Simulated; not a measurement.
# B4C: one candidate of a structure search, part 2 of 2

The task: take a trial cell of B4C to zero force and stress.

DFT PBE, scalar-relativistic, plane waves, PAW. The steps go on from the part before.

## Step 5: Spin check on a coarse mesh

The input, input.yaml:

```yaml
crystal:
  lattice:
    - [-1.9901297692, 1.9901297692, 1.9901297692]
    - [1.9901297692, -1.9901297692, 1.9901297692]
    - [1.9901297692, 1.9901297692, -1.9901297692]
  atoms:
    - { symbol: B, position: [0.0, 0.0, 0.5] }
    - { symbol: B, position: [0.0, 0.5, 0.0] }
    - { symbol: B, position: [0.5, 0.0, 0.0] }
    - { symbol: B, position: [0.5, 0.5, 0.5] }
    - { symbol: C, position: [0.0, 0.0, 0.0], spin: 1.0 }
basis:
  ecutwfc: 420
kpoints:
  mp_grid: { grid: [6, 6, 6] }
hamiltonian:
  xc: pbe
scf:
  occupations: { method: gaussian, width: 0.1 }
  lower_state_search: "off"
output:
  forces: true
  stress: true
  eigenvalues: true
  populations: true
magnetization:
  spin_polarized: true
```

Started as:

```bash
$ dft run input.yaml --threads 1 --pin off --max-ram 2560MiB --backend cpu --events-out ev --progress --plain --runs-dir out
```

What it wrote (excerpt; [...] marks lines left out):

```text
[...]
SCF converged after 13 iterations
Magnetization: -0.0000 μB (8.0000 up, 8.0000 down)
Absolute magnetization: 0.0000 μB (∫|ρ↑−ρ↓|, with the PAW one-centre terms)
Spin contamination: 0.0000 ħ² per cell (⟨S²⟩ above its minimum at these occupations)
Per-site moments (μB) at R_I (Å): [(-1.6900793789620393e-7, 0.7109449614938805), (-1.690079378771942e-7, 0.7109449614938805), (-1.690079378829256e-7, 0.7109449614938805), (-1.6900793787655044e-7, 0.7109449614938805), (-1.1000398592891498e-7, 0.7109449614938805)]
Free energy (F): -867.619291 eV
[...]
E sigma→0 (E₀):  -867.617667 eV
Entropy (-TS):   -0.003248 eV (-0.650 meV/atom)
Fermi energy:    12.919657 eV
[...]
--- Forces (eV/Å), atoms counted from 1 ---
  atom   1  B      0.00000000    -0.00000000    -0.00000000
  atom   2  B      0.00000000    -0.00000000     0.00000000
  atom   3  B      0.00000000    -0.00000000     0.00000000
  atom   4  B      0.00000000     0.00000000     0.00000000
  atom   5  C     -0.00000000     0.00000000     0.00000000
[...]
--- Stress (GPa, compression-positive) ---
       -0.391200       0.000000       0.000000
       -0.000000      -0.391200       0.000000
        0.000000       0.000000      -0.391200
  P = ⅓ Tr σ = -0.3912 GPa (-3.912 kbar)
--- Band table (eV; the first three rows and the last of 32) ---
  k-point 0 ↑: bands = ["-6.9412", "3.2171", "3.2171", "3.2171", "8.7778", "9.4010", "9.4010", "9.4010", "12.7998", "12.7998", "12.7998", "18.4384", "18.4384", "20.4444"]
[...]
--- Löwdin populations: 5 sites ---
  site symbol       q [e]    m [muB]
     0      B      2.9364    -0.0000
     1      B      2.9364    -0.0000
     2      B      2.9364    -0.0000
     3      B      2.9364    -0.0000
     4      C      4.1725     0.0000
  spilling = 0.005109 (of n_electrons = 16.000000)
```

Wall time 0.87 s (1 thread of AMD EPYC 9R45 (Zen 5), shared host); peak memory 0.29 GiB.

By site:

| atom | Löwdin electrons |
| --- | --- |
| B1 | 2.94 |
| B2 | 2.94 |
| B3 | 2.94 |
| B4 | 2.94 |
| C5 | 4.17 |

The same cell is solved with trial moments on C. The largest site moment that stays is 0.00 μB and the cell's total 0.00 μB. The workflow keeps spin only above 0.25 μB on a site, so the next run goes without spin.

## Step 6: Final relaxation

The end of the coarse run is made exact in the group found at a tolerance of 0.06 Å and reduced to its primitive cell.

The input, input.yaml:

```yaml
crystal:
  lattice:
    - [-1.9901297692, 1.9901297692, 1.9901297692]
    - [1.9901297692, -1.9901297692, 1.9901297692]
    - [1.9901297692, 1.9901297692, -1.9901297692]
  atoms:
    - { symbol: B, position: [0.0, 0.0, 0.5] }
    - { symbol: B, position: [0.0, 0.5, 0.0] }
    - { symbol: B, position: [0.5, 0.0, 0.0] }
    - { symbol: B, position: [0.5, 0.5, 0.5] }
    - { symbol: C, position: [0.0, 0.0, 0.0] }
basis:
  ecutwfc: 420
kpoints:
  mp_grid: { grid: [14, 14, 14] }
hamiltonian:
  xc: pbe
scf:
  occupations: { method: gaussian, width: 0.1 }
output:
  forces: true
  stress: true
  eigenvalues: true
relax:
  adjacent_minimum: "off"
  f_tol: 0.01
  max_steps: 80
  cell: { stress_tol: 0.05 }
```

Started as:

```bash
$ dft run input.yaml --threads 1 --pin off --max-ram 2560MiB --backend cpu --events-out ev --progress --plain --runs-dir out
```

What it wrote:

```text
Warning: RAYON_NUM_THREADS=1 ignored (pool sized by the plan → 1); use --threads N
[... 9 set-up lines as earlier in the session ...]
Crystal: 5 atoms, lattice volume = 31.529 Å³
Basis set: ecut = 420 eV, 627 PW (Γ), exchange–correlation on 48×48×48 points (8 copies of the dense FFT grid, shifted against one another)
Bands: 13, of which v1, the nominal top of the filled ones, is band 8 counted from 1 (7 counted from 0)
[... 1 set-up line as earlier in the session ...]
Space group: Im-3m (ITA 229), of the structure as read, at distance tolerance 3.2e-5 Å
k-points: 104 of 2744
[... 8 set-up lines as earlier in the session ...]
SCF iter   1: F=—  HF=-867.645785 eV  |F-HF|=—  |Δ(HF+E_count)|=         —  Δρ=2.04e-2  dr2=1.42e-1  ethr=1.77e-3  ⟨swp⟩=5.6  Hψ=7575  notcnv=0
preconditioner: auto → Kerker (q_TF=auto, 2.437 Å⁻¹)  [metal: Δε(μ)=0.009 eV  Ē_g=12.524 eV  σ=0.100 eV  W_gap=0.05  n_scr=12 (ndim 8)  ℏωp=26.5 eV  f_vac=0.000  D(μ)=0.60/eV (n_scr^D=0)]
SCF iter   2: F=—  HF=-867.608135 eV  |F-HF|=—  |Δ(HF+E_count)|=   3.76e-2  Δρ=6.17e-3  dr2=1.27e-2  ethr=8.87e-4  ⟨swp⟩=1.9  Hψ=2513  notcnv=0  defer=62
SCF iter   3: F=—  HF=-867.604928 eV  |F-HF|=—  |Δ(HF+E_count)|=   3.21e-3  Δρ=1.44e-3  dr2=3.87e-4  ethr=7.91e-5  ⟨swp⟩=2.2  Hψ=1992  notcnv=0  defer=62
SCF iter   4: F=—  HF=-867.604977 eV  |F-HF|=—  |Δ(HF+E_count)|=   4.88e-5  Δρ=1.41e-4  dr2=6.76e-6  ethr=2.42e-6  ⟨swp⟩=2.1  Hψ=2126  notcnv=0  defer=62
SCF iter   5: F=—  HF=-867.604994 eV  |F-HF|=—  |Δ(HF+E_count)|=   1.72e-5  Δρ=4.46e-5  dr2=4.06e-7  ethr=4.23e-8  ⟨swp⟩=2.2  Hψ=2016  notcnv=0  defer=64
SCF iter   6: F=-867.604994 eV  HF=-867.604994 eV  |F-HF|=2.04e-10  |Δ(HF+E_count)|=   2.42e-8  Δρ=4.96e-6  dr2=7.18e-9  ethr=6.25e-10  ⟨swp⟩=7.0  Hψ=6218  notcnv=0
SCF 1 converged in 6 iterations: F = -867.604994 eV  dr2 = 7.18e-9
relax step   1: F+E_penalty+E_count = -867.60499420 eV  Δ(F+E_penalty+E_count) = +0.000e0 eV  max|allowed force component| = 1.433e-30 eV/Å  Δτ_max = 0.0000 Å  P = -1.599 GPa  Ω = 31.529 Å³  (6 SCF iters, dr2 threshold 1.00e-7 eV, accepted)
Crystal: 5 atoms, lattice volume = 31.439 Å³
[... 2 set-up lines as earlier in the session ...]
iter 1 solved again at ethr=3.64e-7 eV; its pass at ethr=3.10e-3 eV (dr2=5.82e-5 eV) is discarded
SCF iter   1: F=—  HF=-867.605934 eV  |F-HF|=—  |Δ(HF+E_count)|=         —  Δρ=3.74e-4  dr2=5.28e-5  ethr=3.64e-7  ⟨swp⟩=1.0  Hψ=8488  notcnv=0
preconditioner: auto → Kerker (q_TF=auto, 2.438 Å⁻¹)  [metal: Δε(μ)=0.014 eV  Ē_g=12.505 eV  σ=0.100 eV  W_gap=0.08  n_scr=12 (ndim 8)  ℏωp=26.5 eV  f_vac=0.000  D(μ)=0.62/eV (n_scr^D=0)]
SCF iter   2: F=—  HF=-867.605937 eV  |F-HF|=—  |Δ(HF+E_count)|=   3.70e-6  Δρ=1.73e-4  dr2=1.10e-5  ethr=3.30e-7  ⟨swp⟩=1.8  Hψ=1852  notcnv=0
SCF iter   3: F=—  HF=-867.605934 eV  |F-HF|=—  |Δ(HF+E_count)|=   3.12e-6  Δρ=4.99e-5  dr2=7.73e-7  ethr=6.89e-8  ⟨swp⟩=2.3  Hψ=2064  notcnv=0
SCF iter   4: F=-867.605934 eV  HF=-867.605934 eV  |F-HF|=3.46e-9  |Δ(HF+E_count)|=   1.11e-7  Δρ=6.64e-6  dr2=1.01e-8  ethr=3.12e-9  ⟨swp⟩=5.0  Hψ=6302  notcnv=0
SCF 2 converged in 4 iterations: F = -867.605934 eV  dr2 = 1.01e-8
relax step   2: F+E_penalty+E_count = -867.60593415 eV  Δ(F+E_penalty+E_count) = -9.399e-4 eV  max|allowed force component| = 1.706e-30 eV/Å  Δτ_max = 0.0000 Å  P = -0.868 GPa  Ω = 31.439 Å³  energy of the carried Pulay correction = +2.460e-4 eV  (4 SCF iters, dr2 threshold 5.00e-7 eV, accepted)
Crystal: 5 atoms, lattice volume = 31.332 Å³
iter 1 solved again at ethr=5.27e-7 eV; its pass at ethr=3.10e-3 eV (dr2=8.43e-5 eV) is discarded
SCF iter   1: F=—  HF=-867.606518 eV  |F-HF|=—  |Δ(HF+E_count)|=         —  Δρ=4.49e-4  dr2=7.65e-5  ethr=5.27e-7  ⟨swp⟩=1.0  Hψ=8530  notcnv=0
preconditioner: auto → Kerker (q_TF=auto, 2.439 Å⁻¹)  [metal: Δε(μ)=0.017 eV  Ē_g=12.540 eV  σ=0.100 eV  W_gap=0.09  n_scr=12 (ndim 8)  ℏωp=26.5 eV  f_vac=0.000  D(μ)=0.61/eV (n_scr^D=0)]
SCF iter   2: F=—  HF=-867.606516 eV  |F-HF|=—  |Δ(HF+E_count)|=   1.99e-6  Δρ=2.10e-4  dr2=1.63e-5  ethr=4.78e-7  ⟨swp⟩=1.8  Hψ=1834  notcnv=0
SCF iter   3: F=—  HF=-867.606511 eV  |F-HF|=—  |Δ(HF+E_count)|=   4.49e-6  Δρ=6.09e-5  dr2=1.16e-6  ethr=1.02e-7  ⟨swp⟩=2.2  Hψ=2059  notcnv=0
SCF iter   4: F=-867.606511 eV  HF=-867.606511 eV  |F-HF|=5.20e-9  |Δ(HF+E_count)|=   1.51e-7  Δρ=7.94e-6  dr2=1.40e-8  ethr=3.12e-9  ⟨swp⟩=5.0  Hψ=6401  notcnv=0
SCF 3 converged in 4 iterations: F = -867.606511 eV  dr2 = 1.40e-8
relax step   3: F+E_penalty+E_count = -867.60651092 eV  Δ(F+E_penalty+E_count) = -5.768e-4 eV  max|allowed force component| = 9.565e-31 eV/Å  Δτ_max = 0.0000 Å  P = +0.009 GPa  Ω = 31.332 Å³  energy of the carried Pulay correction = +5.371e-4 eV  (4 SCF iters, dr2 threshold 5.00e-7 eV, accepted)
[... 1 set-up line as earlier in the session ...]
iter 1 solved again at ethr=3.90e-8 eV; its pass at ethr=3.10e-3 eV (dr2=6.24e-6 eV) is discarded
SCF iter   1: F=—  HF=-867.606010 eV  |F-HF|=—  |Δ(HF+E_count)|=         —  Δρ=2.63e-5  dr2=4.24e-8  ethr=3.90e-8  ⟨swp⟩=3.2  Hψ=11144  notcnv=0
SCF iter   2: F=—  HF=-867.606025 eV  |F-HF|=—  |Δ(HF+E_count)|=   1.53e-5  Δρ=1.42e-5  dr2=1.29e-8  ethr=2.65e-10  ⟨swp⟩=2.3  Hψ=2073  notcnv=0
SCF iter   3: F=—  HF=-867.606025 eV  |F-HF|=—  |Δ(HF+E_count)|=   2.19e-8  Δρ=1.49e-6  dr2=5.32e-10  ethr=8.04e-11  ⟨swp⟩=2.5  Hψ=2204  notcnv=0
SCF iter   4: F=-867.606025 eV  HF=-867.606025 eV  |F-HF|=6.93e-12  |Δ(HF+E_count)|=  1.72e-10  Δρ=3.38e-7  dr2=2.22e-11  ethr=1.00e-12  ⟨swp⟩=3.1  Hψ=5437  notcnv=0
SCF 4 converged in 4 iterations: F = -867.606025 eV  dr2 = 2.22e-11
relax step   4: F+E_penalty+E_count = -867.60602490 eV  Δ(F+E_penalty+E_count) = +4.860e-4 eV  max|allowed force component| = 1.374e-30 eV/Å  Δτ_max = 0.0000 Å  P = -0.010 GPa  Ω = 31.332 Å³  stress off target by 1.04e-2 GPa  SCF on the basis re-selected at this cell (its energy is not comparable with the rows above)  (4 SCF iters)
basis re-selected at this cell: Δ(F+E_penalty+E_count) = +4.860e-4 eV, ΔP = -0.019 GPa vs the last step (what re-selecting the basis moved, of the pressure what is left beyond the Pulay correction that the steps carried, after the strain that the cell walked since its last selection, with what the two solves' SCF thresholds leave and, on support functions, any second-order correction that the steps lacked; it is no measure of the basis error at this ecutwfc). This SCF's stress stands 1.04e-2 GPa from its target on what of the cell is left free (relax.cell.stress_tol is 5.00e-2 GPa) and its largest allowed force component is 1.37e-30 eV/Å (relax.f_tol is 1.00e-2 eV/Å): within both
SCF converged after 4 iterations
Free energy (F): -867.606025 eV
Harris-Foulkes:  -867.606025 eV  (|F-HF|=6.93e-12)
Internal energy: -867.602969 eV  (E = F + TS)
E sigma→0 (E₀):  -867.604497 eV
Entropy (-TS):   -0.003056 eV (-0.611 meV/atom)
Fermi energy:    13.035894 eV
--- Per-component energies (eV) ---
  E_band       = 71.848332
  E_kinetic    = 287.343619
  E_local      = -123.841725  (includes V_loc(G=0)·N_el)
  E_nonlocal   = 70.837209
  E_hartree    = 33.690490
  E_xc         = -177.287568
  E_vxc        = -213.423111  (∫ρ·V_xc dr)
  E_paw        = -412.725626  (= ΣΔE_a)
  E_vpaw       = -16.448611  (= ΣTr[D̂ρ^β])
  E_aug_tail   = -0.000003  (compensation charges beyond the density's cutoff)
  E_ewald      = -545.619365
  E_smearing   = -0.003056  (= −TS)
  E_closure    = 0.000000  (closes the sum)
  Σ components = -867.606025   (vs F -867.606025, Δ=0.00e0)
--- Forces (eV/Å), atoms counted from 1 ---
  atom   1  B      0.00000000     0.00000000    -0.00000000
  atom   2  B      0.00000000     0.00000000    -0.00000000
  atom   3  B      0.00000000    -0.00000000     0.00000000
  atom   4  B      0.00000000     0.00000000    -0.00000000
  atom   5  C     -0.00000000     0.00000000    -0.00000000
  max |Σ_I F_I| component: 7.89e-31 eV/Å
--- Stress (GPa, compression-positive) ---
       -0.010355       0.000000      -0.000000
        0.000000      -0.010355       0.000000
        0.000000       0.000000      -0.010355
  P = ⅓ Tr σ = -0.0104 GPa (-0.104 kbar)
--- Band table (eV; the first three rows and the last of 104) ---
  k-point 0: bands = ["-6.9138", "3.2667", "3.2667", "3.2667", "8.8904", "9.4714", "9.4714", "9.4714", "12.9227", "12.9227", "12.9227", "18.5266", "18.5266"]
  k-point 1: bands = ["-6.8513", "2.9958", "3.2423", "3.2746", "9.0276", "9.1959", "9.3006", "9.4625", "13.0443", "13.2059", "13.2819", "18.7857", "18.9371"]
  k-point 2: bands = ["-6.6664", "2.3080", "3.1755", "3.2934", "8.1778", "8.9137", "9.4662", "9.9031", "13.3985", "13.9236", "13.9999", "19.0473", "19.5347"]
  k-point 103: bands = ["-4.1421", "1.5193", "1.5193", "1.5193", "3.8236", "3.8236", "13.0471", "13.0471", "13.0471", "17.1962", "17.1962", "17.1962", "23.6104"]
--- Relaxed structure (3 steps of the walk, 3 accepted, 1 SCFs on fresh bases) ---
  F+E_penalty+E_count = -867.60602490 eV   max|allowed force component| = 1.374e-30 eV/Å   (the final SCF, on the basis selected at the relaxed cell)
  cell:  # Å, volume = 31.3323 Å³
    - [-1.9859911150772587, 1.9859911150772587, 1.9859911150772587]
    - [1.9859911150772587, -1.9859911150772587, 1.9859911150772587]
    - [1.9859911150772587, 1.9859911150772587, -1.9859911150772587]
  atoms:
    - { symbol: B, position: [0.0, 0.0, 0.5] }
    - { symbol: B, position: [0.0, 0.5, 0.0] }
    - { symbol: B, position: [0.5, 0.0, 0.0] }
    - { symbol: B, position: [0.5, 0.5, 0.5] }
    - { symbol: C, position: [2.5201585550631465e-38, -6.048380532131899e-37, -6.300396387635348e-37] }
```

Run time: 4.2 s. Hardware: 1 thread of AMD EPYC 9R45 (Zen 5), shared host; peak memory 0.37 GiB.

Relaxation path:

| step | energy from step 1 (eV/cell) | largest force component (eV/Å) | pressure (GPa) | volume (Å³) |
| --- | --- | --- | --- | --- |
| 1 | 0.0000 | 0.0000 | -1.60 | 31.53 |
| 2 | -0.0009 | 0.0000 | -0.87 | 31.44 |
| 3 | -0.0015 | 0.0000 | 0.01 | 31.33 |
| 4 | -0.0010 | 0.0000 | -0.01 | 31.33 |

Step 1 is the start. Step 4 repeats the geometry before it on a plane-wave basis chosen anew for that cell, so its energy need not be comparable with the rows above.

Lengths and angles in the start's conventional setting:

|  | before | after | change |
| --- | --- | --- | --- |
| a (Å) | 3.980 | 3.972 | -0.2 % |
| b (Å) | 3.980 | 3.972 | -0.2 % |
| c (Å) | 3.980 | 3.972 | -0.2 % |
| volume (Å³/atom) | 6.31 | 6.27 | -0.6 % |
| shortest distance (Å) | 1.724 | 1.720 | -0.2 % |
| space group (0.01 Å) | Im-3m | Im-3m | same |

The run keeps the 48 symmetry operations of the start, so it could not have lowered the symmetry.

## Step 7: The same system, input altered

The input, input.yaml:

```yaml
crystal:
  lattice:
    - [-1.9859911151, 1.9859911151, 1.9859911151]
    - [1.9859911151, -1.9859911151, 1.9859911151]
    - [1.9859911151, 1.9859911151, -1.9859911151]
  atoms:
    - { symbol: B, position: [0.0, 0.0, 0.5] }
    - { symbol: B, position: [0.0, 0.5, 0.0] }
    - { symbol: B, position: [0.5, 0.0, 0.0] }
    - { symbol: B, position: [0.5, 0.5, 0.5] }
    - { symbol: C, position: [0.0, 0.0, 0.0] }
basis:
  ecutwfc: 420
kpoints:
  mp_grid: { grid: [14, 14, 14] }
hamiltonian:
  xc: pbe
scf:
  occupations: { method: gaussian, width: 0.1 }
  max_iter: "yes please"
output:
  forces: true
  eigenvalues: true
  stress: true
```

Started as:

```bash
$ dft run input.yaml --threads 1 --pin off --max-ram 2560MiB --backend cpu --events-out ev --progress --plain --runs-dir out
```

What it wrote:

```text
Error: YAML parse error: error: line 20 column 13: invalid u64
  --> <input>:20:13
   |
18 | scf:
19 |   occupations: { method: gaussian, width: 0.1 }
20 |   max_iter: "yes please"
   |             ^ invalid u64
21 | output:
22 |   forces: true
   |
```

Run time: 0.02 s. Hardware: 1 thread of AMD EPYC 9R45 (Zen 5), shared host; peak memory 0.028 GiB.

## Step 8: Diagnosis

The program refused the input before any cycle. Its message: «line 20 column 13: invalid u64»

Look at the input: scf.max_iter is yes please. The parser can't turn the typed value into what the key holds.

Fix: delete scf.max_iter (the default then holds).

## Step 9: Outcome

The summary covers parts 1 to 2. Changes of volume or cell count from the first structure of part 1.

| quantity | value |
| --- | --- |
| symmetry at the end (tolerance 0.05 Å) | space group Im-3m (No. 229) |
| conventional cell | a = 3.972 Å, b = 3.972 Å, c = 3.972 Å, α = 90.00°, β = 90.00°, γ = 90.00° |
| volume | 6.27 Å³/atom |
| energy over the elements | +1.40 eV/atom |
| gap on the mesh | none (metal) |

The space group Im-3m (No. 229) is kept, and the volume per atom shrinks by 26.7 % from the first guess. With a positive formation energy it can't be a ground state. No finished test with a distortion of lower symmetry is shown, so the end may be a saddle point. Other magnetic orders were not searched.
